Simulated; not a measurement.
# C2H3AlF3N: a spread of methods and bases

How do the results and run time of C2H3AlF3N respond when the settings are drawn wide?

The runs use an electronic-structure code, Gaussian basis; the settings change from run to run.

### 1 The geometry

The structure was relaxed beforehand with PBE0-D4 in a triple-zeta def2 set.

SMILES `CC#[N+][Al-]([F])([F])[F]`, 10 atoms, charge 0, spin multiplicity 1.

Atoms are counted from 1 here; the program's logs count them from 0.

Bond lengths: C1–C2 1.440 Å, C1–H8 1.091 Å, C1–H9 1.091 Å, C1–H10 1.091 Å, C2–N3 1.141 Å, N3–Al4 1.976 Å, Al4–F5 1.653 Å, Al4–F6 1.653 Å, Al4–F7 1.653 Å. Angles: C2–C1–H8 109.5°, C2–C1–H9 109.5°, C2–C1–H10 109.5°, H8–C1–H9 109.5°, H8–C1–H10 109.5°, H9–C1–H10 109.5°, C1–C2–N3 180.0°, C2–N3–Al4 180.0°, N3–Al4–F5 100.7°, N3–Al4–F6 100.7°, N3–Al4–F7 100.7°, F5–Al4–F6 116.6°, F5–Al4–F7 116.6°, F6–Al4–F7 116.6°.

### 2 revPBE/aug-cc-pVTZ

Options: D4 dispersion.

Contents of in.yaml:

```yaml
crystal:
  periodic: [false, false, false]
  atoms:
    - {symbol: C, position_ang: [-0.166812, -1.192201, 1.853876]}
    - {symbol: C, position_ang: [-0.052286, -0.418203, 0.645413]}
    - {symbol: N, position_ang: [0.038248, 0.195229, -0.312485]}
    - {symbol: Al, position_ang: [0.194617, 1.257690, -1.971518]}
    - {symbol: F, position_ang: [1.834707, 1.269606, -2.176181]}
    - {symbol: F, position_ang: [-0.502340, 2.678391, -1.494129]}
    - {symbol: F, position_ang: [-0.675599, 0.321670, -3.019684]}
    - {symbol: H, position_ang: [-0.618850, -2.158720, 1.625299]}
    - {symbol: H, position_ang: [-0.793288, -0.657942, 2.570018]}
    - {symbol: H, position_ang: [0.824802, -1.346620, 2.282292]}
basis:
  gaussian: {orbitals: aug-cc-pVTZ}
hamiltonian: {xc: {name: revPBE}, dispersion: d4}
```

The run is started by

```bash
$ dft run in.yaml --threads 4 --pin off --events-out ev --progress --plain --max-ram 10444MiB
```

What it wrote:

```text
Functional definition: revPBE
  name "revPBE"
  cite "Zhang & Yang, Phys. Rev. Lett. 80, 890 (1998) doi:10.1103/PhysRevLett.80.890"
  cite "Perdew, Burke & Ernzerhof, Phys. Rev. Lett. 77, 3865 (1996) doi:10.1103/PhysRevLett.77.3865"
  parameter kappa = 1.245
  parameter beta = 0.06672455060314922
  exchange = pbe_x(kappa = kappa, mu = beta*pi^2/3)
  correlation = pbe_c(beta = beta)
1761 factors; their error is unknown
mean field evaluation 1: about -18351.5776 eV, gradient 9.6e1 eV
mean field evaluation 2: about -18311.4877 eV, gradient 1.8e2 eV
mean field evaluation 4: about -18366.1282 eV, gradient 1.8e1 eV
mean field evaluation 8: about -18366.7465 eV, gradient 1.0e-1 eV
mean field evaluation 16: about -18366.6912 eV, gradient 1.3e-4 eV
mean field -18366.69121201 eV, -674.9634526511 hartree, gradient 5.2e-5 eV, S^2 0.000000; 0 other end points of the search recorded, 0 dependent functions left out
reference -18366.69128926 eV, -674.9634554899 hartree; 31, 31 occupied and 364, 364 virtual orbitals, 1761 factors
Total energy: -18367.25340774 eV, -674.9841129630 hartree
```

Wall time 4.8 s (4 threads of Arm Neoverse V2, shared host); peak memory 0.75 GiB.

### 3 wB97X-V/def2-TZVPP

Options: multiplicity 3, density fitting with cc-pVTZ-jkfit.

in.yaml, as its differences from that of step 2:

```diff
@@ -14,3 +14,4 @@
 basis:
-  gaussian: {orbitals: aug-cc-pVTZ}
-hamiltonian: {xc: {name: revPBE}, dispersion: d4}
+  gaussian: {orbitals: def2-TZVPP, fitting: {mean_field: cc-pVTZ-jkfit}}
+magnetization: {spin_polarized: true, initial_magnetization: 2}
+hamiltonian: {xc: {name: wB97X-V}}
```

Same command.

What it wrote, shortened:

```text
Functional definition: wB97X-V
  name "wB97X-V"
  cite "Mardirossian & Head-Gordon, Phys. Chem. Chem. Phys. 16, 9904 (2014) doi:10.1039/C3CP54374A"
  cite "Becke, J. Chem. Phys. 107, 8554 (1997) doi:10.1063/1.475007"
  cite "Vydrov & Van Voorhis, J. Chem. Phys. 133, 244103 (2010) doi:10.1063/1.3521275"
[...]
      + integral(e_c_pw_opposite_spin*poly(b97_u_opposite, cos0, cos1)) + vv10(b, c)
685 factors; integrals over basis functions are off by at most 8.4e-1 eV
685 factors; integrals over basis functions are off by at most 5.5e-7 eV
[...]
mean field -18360.79512959 eV, -674.7467756184 hartree, gradient 1.8e-6 eV, S^2 2.006188; 4 other end points of the search recorded, 0 dependent functions left out
reference -18360.79512732 eV, -674.7467755352 hartree; 32, 30 occupied and 238, 240 virtual orbitals, 685 factors
Total energy: -18360.79512732 eV, -674.7467755352 hartree
```

Run time: 3.4 min. Hardware: 4 threads of Arm Neoverse V2, shared host; peak memory 1.4 GiB.

⟨S²⟩ 2.006.

### 4 PBE0/def2-SVP

Set apart from the defaults: charge -1, multiplicity 2, D3(BJ) with three-body dispersion.

in.yaml, as its differences from that of step 3:

```diff
@@ -14,4 +14,5 @@
 basis:
-  gaussian: {orbitals: def2-TZVPP, fitting: {mean_field: cc-pVTZ-jkfit}}
-magnetization: {spin_polarized: true, initial_magnetization: 2}
-hamiltonian: {xc: {name: wB97X-V}}
+  gaussian: {orbitals: def2-SVP}
+total_charge: -1
+magnetization: {spin_polarized: true, initial_magnetization: 1}
+hamiltonian: {xc: {name: PBE0}, dispersion: d3bjatm}
```

The command is unchanged.

What it wrote, shortened:

```text
Functional definition: PBE0
  name "PBE0"
  cite "Adamo & Barone, J. Chem. Phys. 110, 6158 (1999) doi:10.1063/1.478522"
  cite "Perdew, Burke & Ernzerhof, Phys. Rev. Lett. 77, 3865 (1996) doi:10.1103/PhysRevLett.77.3865"
  parent pbe
[...]
1129 factors; integrals over basis functions are off by at most 1.4e-3 eV
[...]
mean field -18339.52900998 eV, -673.9652601377 hartree, gradient 2.3e-6 eV, S^2 0.752953; 7 other end points of the search recorded, 0 dependent functions left out
reference -18339.52905048 eV, -673.9652616257 hartree; 32, 31 occupied and 85, 86 virtual orbitals, 1129 factors
Total energy: -18339.67983817 eV, -673.9708029714 hartree
```

It took 30 s on 4 threads of Arm Neoverse V2, shared host.

⟨S²⟩ 0.753.

### 5 B97/def2-SVP

Options: atoms shaken by 0.15 Å.

Contents of in.yaml:

```yaml
crystal:
  periodic: [false, false, false]
  atoms:
    - {symbol: C, position_ang: [-0.190538, -1.144646, 1.908794]}
    - {symbol: C, position_ang: [0.106072, -0.471711, 0.786406]}
    - {symbol: N, position_ang: [-0.086515, 0.118396, -0.421023]}
    - {symbol: Al, position_ang: [0.110802, 1.330173, -1.817512]}
    - {symbol: F, position_ang: [1.622013, 1.449103, -2.053798]}
    - {symbol: F, position_ang: [-0.484518, 2.665626, -1.217732]}
    - {symbol: F, position_ang: [-0.714652, 0.160548, -3.019722]}
    - {symbol: H, position_ang: [-0.459494, -2.016095, 1.293672]}
    - {symbol: H, position_ang: [-0.891555, -0.777999, 2.653905]}
    - {symbol: H, position_ang: [1.002952, -1.470173, 2.010699]}
basis:
  gaussian: {orbitals: def2-SVP}
hamiltonian: {xc: {name: B97}}
output: {forces: true}
```

Same command.

What it wrote, shortened:

```text
Functional definition: B97
  name "B97"
  cite "Becke, J. Chem. Phys. 107, 8554 (1997) doi:10.1063/1.475007"
[...]
      + integral(e_c_pw_opposite_spin*poly(b97_u_opposite, cos0, cos1, cos2))
1126 factors; integrals over basis functions are off by at most 1.1e-3 eV
[...]
mean field -18346.50298637 eV, -674.2215490429 hartree, gradient 3.2e-5 eV, S^2 0.000000; 0 other end points of the search recorded, 0 dependent functions left out
[...]
reference -18346.50301624 eV, -674.2215501403 hartree; 31, 31 occupied and 86, 86 virtual orbitals, 1126 factors
Total energy: -18346.50301624 eV, -674.2215501403 hartree
Atom 0 at    -0.190538    -1.144646     1.908794 Å, force     3.913819    -3.576315     0.904687 eV/Å
Atom 1 at     0.106072    -0.471711     0.786406 Å, force    -2.904976     9.750862   -15.464987 eV/Å
Atom 2 at    -0.086515     0.118396    -0.421023 Å, force     2.193056    -6.594666    13.016880 eV/Å
Atom 3 at     0.110802     1.330173    -1.817512 Å, force    -5.022546    -4.567228    -3.481914 eV/Å
Atom 4 at     1.622013     1.449103    -2.053798 Å, force     5.955232     0.365305    -1.112023 eV/Å
Atom 5 at    -0.484518     2.665626    -1.217732 Å, force    -1.855805     2.898903     1.106257 eV/Å
Atom 6 at    -0.714652     0.160548    -3.019722 Å, force     1.180974     2.353277     1.941830 eV/Å
Atom 7 at    -0.459494    -2.016095     1.293672 Å, force    -1.068694    -1.160460     0.864400 eV/Å
Atom 8 at    -0.891555    -0.777999     2.653905 Å, force     0.185704     0.111621     0.527128 eV/Å
Atom 9 at     1.002952    -1.470173     2.010699 Å, force    -2.576763     0.418702     1.697742 eV/Å
Dipole moment:    -0.070389    -1.079398     1.909848 e Å
```

Wall time 3 s (4 threads of Arm Neoverse V2, shared host).

Largest force 18.512 eV/Å, dipole 10.54 D.

### 6 B2PLYP/aug-cc-pVTZ

Options: finite nuclei, the search for lower states set to off.

Contents of in.yaml:

```yaml
crystal:
  periodic: [false, false, false]
  atoms:
    - {symbol: C, position_ang: [-0.166812, -1.192201, 1.853876]}
    - {symbol: C, position_ang: [-0.052286, -0.418203, 0.645413]}
    - {symbol: N, position_ang: [0.038248, 0.195229, -0.312485]}
    - {symbol: Al, position_ang: [0.194617, 1.257690, -1.971518]}
    - {symbol: F, position_ang: [1.834707, 1.269606, -2.176181]}
    - {symbol: F, position_ang: [-0.502340, 2.678391, -1.494129]}
    - {symbol: F, position_ang: [-0.675599, 0.321670, -3.019684]}
    - {symbol: H, position_ang: [-0.618850, -2.158720, 1.625299]}
    - {symbol: H, position_ang: [-0.793288, -0.657942, 2.570018]}
    - {symbol: H, position_ang: [0.824802, -1.346620, 2.282292]}
basis:
  gaussian: {orbitals: aug-cc-pVTZ, nuclear_model: gaussian}
hamiltonian: {xc: {name: B2PLYP}}
scf: {lower_state_search: off}
output: {forces: true}
```

The command is unchanged.

What it wrote, shortened:

```text
Functional definition: B2PLYP
  name "B2PLYP"
  cite "Grimme, J. Chem. Phys. 124, 034108 (2006) doi:10.1063/1.2148954"
  cite "Becke, Phys. Rev. A 38, 3098 (1988) doi:10.1103/PhysRevA.38.3098"
  cite "Lee, Yang & Parr, Phys. Rev. B 37, 785 (1988) doi:10.1103/PhysRevB.37.785"
[...]
2354 factors; integrals over basis functions are off by at most 8.0e-4 eV
[...]
mean field -18350.53998548 eV, -674.3699060238 hartree, gradient 6.0e-6 eV, S^2 0.000000; 0 other end points of the search recorded, 0 dependent functions left out
11 core orbitals not correlated: weight in the atoms' cores, before any rotation towards them, 1.000 or more for the frozen orbitals, at most 0.000 for the correlated occupied ones
reference -18350.54020340 eV, -674.3699140321 hartree; 20, 20 occupied and 364, 364 virtual orbitals, 2354 factors
second order -44.80844763 eV of doubles, -0.00000000 eV of singles
[...]
Atom 1 at    -0.052286    -0.418203     0.645413 Å, force    -0.046715    -0.311244     0.485681 eV/Å
Atom 2 at     0.038248     0.195229    -0.312485 Å, force     0.059008     0.397610    -0.620627 eV/Å
Atom 3 at     0.194617     1.257690    -1.971518 Å, force    -0.010498    -0.064763     0.101004 eV/Å
Atom 4 at     1.834707     1.269606    -2.176181 Å, force     0.396899     0.009100    -0.058881 eV/Å
Atom 5 at    -0.502340     2.678391    -1.494129 Å, force    -0.167070     0.348257     0.105545 eV/Å
Atom 6 at    -0.675599     0.321670    -3.019684 Å, force    -0.208463    -0.219453    -0.261899 eV/Å
Atom 7 at    -0.618850    -2.158720     1.625299 Å, force     0.050593     0.104231     0.035609 eV/Å
Atom 8 at    -0.793288    -0.657942     2.570018 Å, force     0.071027    -0.066986    -0.072320 eV/Å
Atom 9 at     0.824802    -1.346620     2.282292 Å, force    -0.113311     0.011124    -0.039064 eV/Å
Dipole moment:    -0.161317    -1.094443     1.708940 e Å
Checks for a lower state left out: starts, cluster_reference, orbital_swaps, neighbouring_geometries, increment
```

Run time: 46 s. Hardware: 4 threads of Arm Neoverse V2, shared host; peak memory 2 GiB.

Largest force 0.739 eV/Å, dipole 9.78 D.

### 7 PBE0-DH/x2c-TZVPPall

This run has atoms shaken by 0.03 Å, the search for lower states set to off.

Contents of in.yaml:

```yaml
crystal:
  periodic: [false, false, false]
  atoms:
    - {symbol: C, position_ang: [-0.180293, -1.167249, 1.878120]}
    - {symbol: C, position_ang: [-0.055644, -0.458324, 0.662580]}
    - {symbol: N, position_ang: [0.046521, 0.210676, -0.314864]}
    - {symbol: Al, position_ang: [0.174920, 1.274017, -1.967290]}
    - {symbol: F, position_ang: [1.798692, 1.302987, -2.198464]}
    - {symbol: F, position_ang: [-0.528437, 2.655655, -1.514094]}
    - {symbol: F, position_ang: [-0.656607, 0.305790, -2.982529]}
    - {symbol: H, position_ang: [-0.650215, -2.173565, 1.664655]}
    - {symbol: H, position_ang: [-0.771371, -0.692553, 2.560757]}
    - {symbol: H, position_ang: [0.836021, -1.383377, 2.326690]}
basis:
  gaussian: {orbitals: x2c-TZVPPall}
hamiltonian: {xc: {name: PBE0-DH}}
scf: {lower_state_search: off}
```

Same command.

What it wrote, shortened:

```text
Functional definition: PBE0-DH
  name "PBE0-DH"
  cite "Brémond & Adamo, J. Chem. Phys. 135, 024106 (2011) doi:10.1063/1.3604569"
  cite "Perdew, Burke & Ernzerhof, Phys. Rev. Lett. 77, 3865 (1996) doi:10.1103/PhysRevLett.77.3865"
[...]
1669 factors; integrals over basis functions are off by at most 1.2e-3 eV
[...]
mean field -18371.62243649 eV, -675.1446718080 hartree, gradient 2.3e-6 eV, S^2 0.000000; 0 other end points of the search recorded, 0 dependent functions left out
11 core orbitals not correlated: weight in the atoms' cores, before any rotation towards them, 1.000 or more for the frozen orbitals, at most 0.000 for the correlated occupied ones
reference -18371.62246139 eV, -675.1446727231 hartree; 20, 20 occupied and 239, 239 virtual orbitals, 1669 factors
second order -44.32692142 eV of doubles, -0.00000000 eV of singles
Total energy: -18377.16332657 eV, -675.3482957627 hartree
Relativity: scalar
Checks for a lower state left out: stability, starts, cluster_reference, orbital_swaps, neighbouring_geometries, increment
```

It took 3.8 s on 4 threads of Arm Neoverse V2, shared host; peak memory 0.65 GiB.

### 8 PBEsol/def2-TZVPD

Options: D3(BJ) with three-body dispersion, high accuracy, the search for lower states set to light.

Contents of in.yaml:

```yaml
crystal:
  periodic: [false, false, false]
  atoms:
    - {symbol: C, position_ang: [-0.166812, -1.192201, 1.853876]}
    - {symbol: C, position_ang: [-0.052286, -0.418203, 0.645413]}
    - {symbol: N, position_ang: [0.038248, 0.195229, -0.312485]}
    - {symbol: Al, position_ang: [0.194617, 1.257690, -1.971518]}
    - {symbol: F, position_ang: [1.834707, 1.269606, -2.176181]}
    - {symbol: F, position_ang: [-0.502340, 2.678391, -1.494129]}
    - {symbol: F, position_ang: [-0.675599, 0.321670, -3.019684]}
    - {symbol: H, position_ang: [-0.618850, -2.158720, 1.625299]}
    - {symbol: H, position_ang: [-0.793288, -0.657942, 2.570018]}
    - {symbol: H, position_ang: [0.824802, -1.346620, 2.282292]}
basis:
  gaussian: {orbitals: def2-TZVPD}
hamiltonian: {xc: {name: PBEsol}, dispersion: d3bjatm}
accuracy: high
scf: {lower_state_search: light}
```

The command is unchanged.

What it wrote:

```text
Functional definition: PBEsol
  name "PBEsol"
  cite "Perdew et al., Phys. Rev. Lett. 100, 136406 (2008) doi:10.1103/PhysRevLett.100.136406"
  cite "Perdew, Burke & Ernzerhof, Phys. Rev. Lett. 77, 3865 (1996) doi:10.1103/PhysRevLett.77.3865"
  parent pbesol
  exchange = pbesol_x
  correlation = pbesol_c
4781 factors; integrals over basis functions are off by at most 3.6e-8 eV
mean field evaluation 1: about -18291.7034 eV, gradient 9.0e1 eV
mean field evaluation 2: about -18257.1666 eV, gradient 1.7e2 eV
mean field evaluation 4: about -18304.5841 eV, gradient 1.7e1 eV
mean field evaluation 8: about -18305.1063 eV, gradient 1.0e0 eV
mean field evaluation 16: about -18305.1083 eV, gradient 3.6e-5 eV
mean field -18305.10828992 eV, -672.7003220064 hartree, gradient 5.2e-8 eV, S^2 0.000000; 0 other end points of the search recorded, 0 dependent functions left out
reference -18305.10829585 eV, -672.7003222244 hartree; 31, 31 occupied and 270, 270 virtual orbitals, 4781 factors
Total energy: -18305.17946707 eV, -672.7029377184 hartree
```

It took 18 s on 4 threads of Arm Neoverse V2, shared host; peak memory 2.4 GiB.

### 9 LC-wPBE/def2-TZVP

in.yaml, as its differences from that of step 8:

```diff
@@ -14,5 +14,3 @@
 basis:
-  gaussian: {orbitals: def2-TZVPD}
-hamiltonian: {xc: {name: PBEsol}, dispersion: d3bjatm}
-accuracy: high
-scf: {lower_state_search: light}
+  gaussian: {orbitals: def2-TZVP}
+hamiltonian: {xc: {name: LC-wPBE}}
```

Same command.

What it wrote, shortened:

```text
Functional definition: LC-wPBE
  name "LC-wPBE"
  cite "Vydrov & Scuseria, J. Chem. Phys. 125, 234109 (2006) doi:10.1063/1.2409292"
  cite "Heyd & Scuseria, J. Chem. Phys. 120, 7274 (2004) doi:10.1063/1.1668634"
  cite "Ernzerhof & Perdew, J. Chem. Phys. 109, 3313 (1998) doi:10.1063/1.476928"
  cite "Perdew, Burke & Ernzerhof, Phys. Rev. Lett. 77, 3865 (1996) doi:10.1103/PhysRevLett.77.3865"
  parent pbe
[...]
1374 factors; their error is unknown
424 factors; integrals over basis functions are off by at most 1.6e-5 eV
[...]
mean field -18363.57581620 eV, -674.8489639667 hartree, gradient 6.3e-5 eV, S^2 0.000000; 0 other end points of the search recorded, 0 dependent functions left out
reference -18363.57581621 eV, -674.8489639670 hartree; 31, 31 occupied and 210, 210 virtual orbitals, 1374 factors
Total energy: -18363.57581621 eV, -674.8489639670 hartree
```

Wall time 2.2 s (4 threads of Arm Neoverse V2, shared host).

### 10 B3LYP5/def2-SVP

Set apart from the defaults: density fitting with def2-universal-jkfit.

in.yaml, as its differences from that of step 9:

```diff
@@ -14,3 +14,3 @@
 basis:
-  gaussian: {orbitals: def2-TZVP}
-hamiltonian: {xc: {name: LC-wPBE}}
+  gaussian: {orbitals: def2-SVP, fitting: {mean_field: def2-universal-jkfit}}
+hamiltonian: {xc: {name: B3LYP5}}
```

Same command.

What it wrote, shortened:

```text
Functional definition: B3LYP5
  name "B3LYP5"
  cite "Stephens, Devlin, Chabalowski & Frisch, J. Phys. Chem. 98, 11623 (1994) doi:10.1021/j100096a001"
  cite "Becke, Phys. Rev. A 38, 3098 (1988) doi:10.1103/PhysRevA.38.3098"
  cite "Lee, Yang & Parr, Phys. Rev. B 37, 785 (1988) doi:10.1103/PhysRevB.37.785"
  cite "Vosko, Wilk & Nusair, Can. J. Phys. 58, 1200 (1980) doi:10.1139/p80-159"
[...]
640 factors; integrals over basis functions are off by at most 2.4e-1 eV
[...]
mean field -18349.98956232 eV, -674.3496783455 hartree, gradient 7.7e-5 eV, S^2 0.000000; 0 other end points of the search recorded, 0 dependent functions left out
reference -18349.98985173 eV, -674.3496889813 hartree; 31, 31 occupied and 86, 86 virtual orbitals, 640 factors
Total energy: -18349.98985173 eV, -674.3496889813 hartree
```

Run time: 0.8 s. Hardware: 4 threads of Arm Neoverse V2, shared host.

### 11 All runs side by side

| level | charge | multiplicity | geometry | functions | energy (eV) | time |
| --- | --- | --- | --- | --- | --- | --- |
| revPBE/aug-cc-pVTZ | 0 | 1 | relaxed | 395 | -18367.253 | 4.8 s |
| wB97X-V/def2-TZVPP | 0 | 3 | relaxed | 270 | -18360.795 | 3.4 min |
| PBE0/def2-SVP | -1 | 2 | relaxed | 117 | -18339.680 | 30 s |
| B97/def2-SVP | 0 | 1 | shaken | 117 | -18346.503 | 3 s |
| B2PLYP/aug-cc-pVTZ | 0 | 1 | relaxed | 395 | -18362.638 | 46 s |
| PBE0-DH/x2c-TZVPPall | 0 | 1 | shaken | 270 | -18377.163 | 3.8 s |
| PBEsol/def2-TZVPD | 0 | 1 | relaxed | 301 | -18305.179 | 18 s |
| LC-wPBE/def2-TZVP | 0 | 1 | relaxed | 241 | -18363.576 | 2.2 s |
| B3LYP5/def2-SVP | 0 | 1 | relaxed | 117 | -18349.990 | 0.8 s |

### 12 Outcome

```
                                         quantity                        value
                                             runs                            9
                                         quickest       B3LYP5/def2-SVP, 0.8 s
                                          slowest  wB97X-V/def2-TZVPP, 3.4 min
spread of total energies, same state and geometry                      62.1 eV
```

**Reading.** wB97X-V/def2-TZVPP took 256 times as long as B3LYP5/def2-SVP. The jobs differ in tasks and options as well as level. The totals spread over 62 eV; they can't be compared across methods or bases. At the PBE0-D4/def2-TZVP geometry and in the same state, runs without warnings or point charges leave forces up to 0.74 eV/Å (B2PLYP/aug-cc-pVTZ), against 18.5 eV/Å where the atoms were moved.
